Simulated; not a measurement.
# ScAs: stress in a strained cell

ScAs is deformed so: equal xx and yy strain of +1 %. What stress and forces result, by LAPW, PAW and all-electron datasets made for the crystal?

Program: an electronic-structure code. Level of theory: DFT LDA, scalar-relativistic. These are calculated values, not measurements.

## Step 1: The structure to begin with

The structure is cubic, space group Fm-3m (No. 225). The conventional cell has a = 5.487 Å, b = 5.487 Å, c = 5.487 Å, α = 90.00°, β = 90.00°, γ = 90.00°. Sc (site symmetry m-3m) is surrounded by 6 As at 2.74 Å. As (site symmetry m-3m) is surrounded by 6 Sc at 2.74 Å.

As a file:

```xyz
2
Lattice="0.0000 2.7435 2.7435 2.7435 0.0000 2.7435 2.7435 2.7435 0.0000" Properties=species:S:1:pos:R:3 pbc="T T T"
Sc    0.0000    0.0000    0.0000
As    2.7435    2.7435    2.7435
```

Atoms are numbered in the order of the input: Sc1, As2.

## Step 2: After the deformation

Space group Fm-3m before, I4/mmm after.

## Step 3: LAPW, all electrons

The input, input.yaml:

```yaml
crystal:
  lattice:
    - [0.0, 2.770935, 2.7435]
    - [2.770935, 0.0, 2.7435]
    - [2.770935, 2.770935, 0.0]
  atoms:
    - { symbol: Sc, position: [0.0, 0.0, 0.0] }
    - { symbol: As, position: [0.5, 0.5, 0.5] }
kpoints:
  mp_grid: { grid: [10, 10, 10] }
  band_path:
    path:
      - [0.0, 0.0, 0.0]
      - [0.0, 0.5, 0.5]
      - [0.25, 0.75, 0.5]
      - [0.0, 0.5, 0.0]
      - [0.0, 0.0, 0.0]
      - [0.5, 0.5, 0.0]
      - [0.3775125, 0.6224875, 0.0]
      - [-0.3775125, 0.3775125, 0.0]
      - [0.0, 0.0, 0.0]
    npoints: 5
scf:
  occupations: { method: fermi_dirac, width: 0.03 }
hamiltonian:
  xc: lda
  pseudopotentials: { kind: all_electron, lapw: { basis_error: 0.0005 } }
output:
  forces: true
  stress: true
  eigenvalues: true
```

On the command line:

```
> dft run input.yaml --threads 1 --pin off --max-ram 3072MiB --backend cpu --events-out ev --progress --plain --runs-dir out
```

The program printed, shortened:

```text
LAPW: plane waves up to 8.090 Å⁻¹, error target 5.0e-4 eV per atom; small_component_spin mean_spin; Sc in spheres of 1.374 Å, 11 of its electrons in bands, Dirac shells []; As in spheres of 1.369 Å, 23 of its electrons in bands, Dirac shells []
[...]
Pseudopotentials: kind: all_electron
Pseudopotential: Sc, LAPW, valence charge 11, Koelling and Harmon's equation, gaussian nucleus
Pseudopotential: As, LAPW, valence charge 23, Koelling and Harmon's equation, gaussian nucleus
Functional definition: SPW92
[...]
Crystal: 2 atoms, lattice volume = 42.130 Å³
Basis set: ecut = 249.3863647577081 eV, 339 PW (Γ), exchange–correlation at level 2
Bands: 21, of which v1, the nominal top of the filled ones, is band 17 counted from 1 (16 counted from 0)
Symmetry: 16 space group operations
Space group: I4/mmm (ITA 139), of the structure as read, at distance tolerance 3.5e-5 Å
k-points: 102 of 1000
[...]
SCF iter   1: F=—  HF=-82193.571303 eV  |F-HF|=—  |Δ(HF+E_count)|=         —  Δρ=3.36e-2  dr2=8.95e-1  ethr=2.63e-3  ⟨swp⟩=2.0  Hψ=14113  notcnv=0
[...]
the basis was enlarged: its passes take 77.0 KiB over the memory plan, 1 of 1 planned eigensolver slots
[...]
SCF iter   8: F=-82193.266663 eV  HF=-82193.266663 eV  |F-HF|=3.26e-8  |Δ(HF+E_count)|=   6.68e-8  Δρ=4.47e-6  dr2=1.60e-8  ethr=3.82e-10  ⟨swp⟩=2.0  Hψ=6470  notcnv=0
[...]
NSCF: frozen V_eff on 41 k-points
SCF converged after 8 iterations
Free energy (F): -82193.266663 eV
[...]
E sigma→0 (E₀):  -82193.265805 eV
Entropy (-TS):   -0.001716 eV (-0.858 meV/atom)
Fermi energy:    10.899947 eV
[...]
--- Forces (eV/Å), atoms counted from 1 ---
  atom   1  Sc     0.00000000     0.00000000     0.00000000
  atom   2  As     0.00000000     0.00000000     0.00000000
[...]
--- Stress (GPa, compression-positive) ---
       -8.076763       0.000000       0.000000
        0.000000      -8.076763       0.000000
        0.000000       0.000000      -6.850717
  P = ⅓ Tr σ = -7.6681 GPa (-76.681 kbar)
--- Band table (eV; the first three rows and the last of 102) ---
  k-point 0: bands = ["-172.3804", "-116.2973", "-116.2973", "-116.2940", "-38.3153", "-23.8733", "-23.8714", "-23.8576", "-23.8557", "-23.8557", "-17.1865", "-17.1865", "-17.1796", "-0.6710", "11.7230", "11.7230", "11.7287", "11.7556", "11.7556", "11.8112", "12.1990"]
[...]
```

It took 21 s on 1 thread of Arm Neoverse V2, shared host; peak memory 0.44 GiB.

In short: pressure -7.67 GPa; no gap.

## Step 4: PAW on the default files

The input, input.yaml:

```yaml
crystal:
  lattice:
    - [0.0, 2.770935, 2.7435]
    - [2.770935, 0.0, 2.7435]
    - [2.770935, 2.770935, 0.0]
  atoms:
    - { symbol: Sc, position: [0.0, 0.0, 0.0] }
    - { symbol: As, position: [0.5, 0.5, 0.5] }
kpoints:
  mp_grid: { grid: [10, 10, 10] }
scf:
  occupations: { method: fermi_dirac, width: 0.03 }
hamiltonian:
  xc: lda
  pseudopotentials: { kind: paw }
output:
  forces: true
  stress: true
  eigenvalues: true
  efg: { contact_densities: true }
  write_density: true
  write_potential: true
  elf: true
  volumetric_format: npy
```

On the command line:

```
> dft run input.yaml --threads 1 --pin off --max-ram 3072MiB --backend cpu --events-out ev --progress --plain --runs-dir out
```

The program printed, shortened:

```text
[...]
Pseudopotentials: kind: paw
Pseudopotential: Sc, paw, valence charge 11, recommended cutoff 420 eV (normal)
Pseudopotential: As, paw, valence charge 15, recommended cutoff 420 eV (normal)
Functional definition: SPW92
[...]
Crystal: 2 atoms, lattice volume = 42.130 Å³
Basis set: ecut = 420 eV, 869 PW (Γ)
Bands: 17, of which v1, the nominal top of the filled ones, is band 13 counted from 1 (12 counted from 0)
Symmetry: 16 space group operations
Space group: I4/mmm (ITA 139), of the structure as read, at distance tolerance 3.5e-5 Å
k-points: 102 of 1000
[...]
SCF iter   1: F=—  HF=-6865.520668 eV  |F-HF|=—  |Δ(HF+E_count)|=         —  Δρ=4.58e-3  dr2=4.46e-3  ethr=1.77e-3  ⟨swp⟩=5.1  Hψ=7312  notcnv=0
[...]
SCF iter   7: F=-6865.519248 eV  HF=-6865.519248 eV  |F-HF|=5.71e-9  |Δ(HF+E_count)|=   6.66e-8  Δρ=4.47e-6  dr2=1.15e-8  ethr=3.85e-10  ⟨swp⟩=6.7  Hψ=8805  notcnv=0
[...]
  atom   1  Sc    -0.00000000     0.00000000     0.00000000
  atom   2  As     0.00000000    -0.00000000     0.00000000
[...]
--- Stress (GPa, compression-positive) ---
       -8.083567       0.000000       0.000000
        0.000000      -8.083567      -0.000000
        0.000000      -0.000000      -6.858722
  P = ⅓ Tr σ = -7.6753 GPa (-76.753 kbar)
--- PAW observables at the nuclei: V_zz in 10²¹ V/m², potentials from the cell's mean, atoms counted from 1 ---
  atom   1  Sc V_zz =    -0.452413   η = 0.0000   by run symmetry: allowed
            electrostatic potential = -2369.342089 V   contact ρ = 48231.310522 e/Å³
  atom   2  As V_zz =    -0.827430   η = 0.0000   by run symmetry: allowed
            electrostatic potential = -4516.771816 V   contact ρ = 234345.360241 e/Å³
--- Band table (eV; the first three rows and the last of 102) ---
  k-point 0: bands = ["-38.8405", "-24.4128", "-24.4109", "-24.3975", "-24.3955", "-24.3955", "-17.7156", "-17.7156", "-17.7087", "-1.1887", "11.2054", "11.2054", "11.2111", "11.2379", "11.2379", "11.2934", "11.6816"]
[...]
```

Wall time 6.3 s (1 thread of Arm Neoverse V2, shared host); peak memory 0.41 GiB.

In short: pressure -7.68 GPa; no gap; Vzz Sc1 -0.45 (η = 0.00), As2 -0.83 (η = 0.00) (10²¹ V/m²).

The fields are shown in the conventional cell of this run's space group, carried over from its grid by interpolation.

Density in a lattice plane of the grid's cell (edges 3.92 and 5.49 Å, at 0.000 of the third edge), which holds Sc and As.

Ten even steps from ' ' (0.05 e/Å³) to '@' (33.84 e/Å³):
```
......                          ....
..                                  
                                    
                                    
                                    
                                    
                                    
....                              ..
++==..                          ..==
@@##::                          ::##
++==..                          ..==
....                              ..
                                    
                                    
                                    
                                    
                                    
..                                  
......                          ....
::::..                          ..::
```
Columns run along the first of these edges and rows up along the second, over one cell in 18 and 20 even steps from the bottom left corner. Atoms in the plane (fractional): Sc at (0.00, 0.00), As at (0.00, 0.50).

ELF in the same plane.

Ten even steps from '0' (0.00) to '9' (0.74):
```
469841012221014896
999520012221002599
764100011111000146
322111111111111122
666543211111234566
999986421112468999
999998642124689999
667899853235899876
235799863236899753
323789864246898732
235799863236899753
667899853235899876
999998642124689999
999986421112468999
666543211111234566
322111111111111122
764100011111000146
999520012221002599
469841012221014896
028951012221015982
```
Columns run along the first of these edges and rows up along the second, over one cell in 18 and 20 even steps from the bottom left corner. Atoms in the plane (fractional): Sc at (0.00, 0.00), As at (0.00, 0.50).

Both are smooth fields of the valence electrons: close to the nuclei they are not physical.

The highest ELF values outside the cores: 0.71 on the As–Sc line, 1.1 Å from As; 0.71 in the shell around As, 1.0 Å from As.

## Step 5: All-electron PAW on datasets made for the crystal

input.yaml, as its differences from that of step 4:

```diff
@@ -14,3 +14,3 @@
   xc: lda
-  pseudopotentials: { kind: paw }
+  pseudopotentials: { kind: all_electron, datasets: crystal }
 output:
@@ -20,5 +20 @@
   efg: { contact_densities: true }
-  write_density: true
-  write_potential: true
-  elf: true
-  volumetric_format: npy
```

On the command line:

```
> dft run input.yaml --threads 1 --pin off --max-ram 3072MiB --backend cpu --events-out ev --progress --plain --runs-dir out
```

The program printed, shortened:

```text
[...]
Pseudopotentials: kind: all_electron
Pseudopotential: Sc, paw, valence charge 11, recommended cutoff 240 eV (normal), Koelling and Harmon's equation, gaussian nucleus
Pseudopotential: As, paw, valence charge 15, recommended cutoff 240 eV (normal), Koelling and Harmon's equation, gaussian nucleus
Functional definition: SPW92
[...]
Crystal: 2 atoms, lattice volume = 42.130 Å³
Basis set: ecut = 240 eV, 339 PW (Γ)
Bands: 12, of which v1, the nominal top of the filled ones, is band 8 counted from 1 (7 counted from 0)
Symmetry: 16 space group operations
Space group: I4/mmm (ITA 139), of the structure as read, at distance tolerance 3.5e-5 Å
k-points: 102 of 1000
[...]
SCF iter   1: F=—  HF=-82193.597463 eV  |F-HF|=—  |Δ(HF+E_count)|=         —  Δρ=4.38e-2  dr2=1.47e0  ethr=9.69e-3  ⟨swp⟩=2.8  Hψ=6511  notcnv=0
[...]
  atom   1  Sc    -0.00000000     0.00000000     0.00000000
  atom   2  As     0.00000000     0.00000000     0.00000000
[...]
--- Stress (GPa, compression-positive) ---
       -8.077369       0.000000       0.000000
        0.000000      -8.077369       0.000000
        0.000000       0.000000      -6.851285
  P = ⅓ Tr σ = -7.6687 GPa (-76.687 kbar)
  It holds what live shells' own plane waves past their cutoff add
--- PAW observables at the nuclei: V_zz in 10²¹ V/m², potentials from the cell's mean, atoms counted from 1 ---
  atom   1  Sc V_zz =    -0.474101   η = 0.0000   by run symmetry: allowed
            electrostatic potential = -2366.304362 V   contact ρ = 48276.292779 e/Å³
  atom   2  As V_zz =    -0.829633   η = 0.0000   by run symmetry: allowed
            electrostatic potential = -4513.246760 V   contact ρ = 234412.541533 e/Å³
--- Band table (eV; the first three rows and the last of 102) ---
  k-point 0: bands = ["-38.3156", "-17.1867", "-17.1867", "-17.1799", "-0.6710", "11.7230", "11.7230", "11.7287", "11.7555", "11.7555"]
[...]
```

Wall time 15 s (1 thread of Arm Neoverse V2, shared host); peak memory 0.65 GiB.

Result: pressure -7.67 GPa; no gap; Vzz Sc1 -0.47 (η = 0.00), As2 -0.83 (η = 0.00) (10²¹ V/m²).

## Step 6: Stress and forces compared

Stress (GPa, compression positive):

| method | xx | yy | zz | yz | xz | xy |
| --- | --- | --- | --- | --- | --- | --- |
| LAPW | -8.08 | -8.08 | -6.85 | 0.00 | 0.00 | 0.00 |
| PAW | -8.08 | -8.08 | -6.86 | 0.00 | 0.00 | 0.00 |
| crystal datasets | -8.08 | -8.08 | -6.85 | 0.00 | 0.00 | 0.00 |

```
          method  pressure (GPa)  Vzz Sc1 (10²¹ V/m²)  Vzz As2 (10²¹ V/m²)  SCF cycles, all passes
            LAPW           -7.67                    –                    –                       8
             PAW           -7.68                -0.45                -0.83                       7
crystal datasets           -7.67                -0.47                -0.83                      11
```

## Step 7: Results

| quantity | value |
| --- | --- |
| pressure | LAPW -7.67, PAW -7.68, crystal datasets -7.67 GPa |
| largest shear or deviatoric stress (LAPW) | 0.82 GPa |

The largest part of the stress beyond the pressure is 0.82 GPa in size, in the zz component; the atoms are carried along and not relaxed. No run of the undeformed cell stands beside it, so the pressure holds what the given cell had before the change. PAW: stress within 0.01 GPa of LAPW. Crystal datasets: stress within 0.01 GPa of LAPW.
